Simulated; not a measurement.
Geometry optimisation, DFT PBE, scalar-relativistic, plane waves, PAW.

Input file:

```yaml
accuracy: low
crystal:
  lattice:
    - [5.76126, 0.0, 0.0]
    - [-2.88063, 4.989398, 0.0]
    - [0.0, 0.0, 15.23051]
  atoms:
    - { symbol: W, position: [0.0, 0.0, 0.0656577] }
    - { symbol: C, position: [0.3333333, 0.1666667, 0.1582462] }
    - { symbol: W, position: [0.0, 0.0, 0.2508347] }
    - { symbol: C, position: [0.3333333, 0.1666667, 0.3434232] }
    - { symbol: W, position: [0.0, 0.5, 0.0656577] }
    - { symbol: C, position: [0.3333333, 0.6666667, 0.1582462] }
    - { symbol: W, position: [0.0, 0.5, 0.2508347] }
    - { symbol: C, position: [0.3333333, 0.6666667, 0.3434232] }
    - { symbol: W, position: [0.5, 0.0, 0.0656577] }
    - { symbol: C, position: [0.8333333, 0.1666667, 0.1582462] }
    - { symbol: W, position: [0.5, 0.0, 0.2508347] }
    - { symbol: C, position: [0.8333333, 0.1666667, 0.3434232] }
    - { symbol: W, position: [0.5, 0.5, 0.0656577] }
    - { symbol: C, position: [0.8333333, 0.6666667, 0.1582462] }
    - { symbol: W, position: [0.5, 0.5, 0.2508347] }
    - { symbol: C, position: [0.8333333, 0.6666667, 0.3434232] }
    - { symbol: Si, position: [0.6588522, 0.8087883, 0.4136769] }
    - { symbol: F, position: [0.6468052, 0.5822264, 0.4763143] }
    - { symbol: F, position: [0.6708992, 1.0353502, 0.4763143] }
basis:
  ecutwfc: 420.0
kpoints:
  mp_grid: { grid: [3, 3, 1] }
hamiltonian:
  xc: pbe
  pseudopotentials: { kind: paw, paw: { folder: soft_1 } }
scf:
  occupations: { method: fermi_dirac, width: 0.05 }
  lower_state_search: "off"
relax:
  f_tol: 0.08
  max_steps: 25
  adjacent_minimum: "off"
  constraints: [{ sites: [0, 4, 8, 12] }]
```

Run as:

```bash
$ dft run input.yaml --threads 2 --pin off --max-ram 5120MiB --backend cpu --events-out ev --progress --plain --runs-dir out
```

Where does it end, and by what steps?

The forces met the threshold. Limits of this set-up: coarse k mesh, thin slab, slab without dipole correction, no dispersion correction for a molecule that may bind weakly, low accuracy level. After 9 steps the energy has fallen by 3.298 eV; F18 moved furthest, 0.99 Å. Parted: C12–Si17 (2.08 → 2.88 Å).

| step | energy less start (eV) | largest force component (eV/Å) | accepted |
| --- | --- | --- | --- |
| 0 | 0.0000 | 4.680 | yes |
| 1 | -2.2045 | 1.261 | yes |
| 2 | -2.5492 | 0.797 | yes |
| 3 | -2.7601 | 0.961 | yes |
| 4 | -2.9932 | 1.044 | yes |
| 5 | -3.1681 | 0.974 | yes |
| 6 | -3.2366 | 0.801 | yes |
| 7 | -3.2897 | 0.268 | yes |
| 8 | -3.2968 | 0.086 | yes |
| 9 | -3.2977 | 0.056 | yes |

```xyz
19
Lattice="5.7613 0.0000 0.0000 -2.8806 4.9894 0.0000 0.0000 0.0000 15.2305" Properties=species:S:1:pos:R:3
W 0.000 0.000 1.000
C 1.440 0.812 2.306
W -0.011 0.000 3.875
C 1.440 0.887 4.950
W -1.440 2.495 1.000
C -0.005 3.323 2.338
W -1.440 2.545 3.913
C 0.067 3.364 5.154
W 2.881 0.000 1.000
C 4.321 0.835 2.331
W 2.892 0.000 3.875
C 4.321 0.910 4.998
W 1.440 2.495 1.000
C 2.886 3.323 2.338
W 1.440 2.493 3.797
C 2.814 3.363 5.154
Si 1.440 3.394 6.425
F 1.441 2.144 7.426
F 1.439 4.646 7.425
```

Run time: 120 s on 2 threads of Arm Neoverse V1 (shared host), peak memory 0.79 GiB.
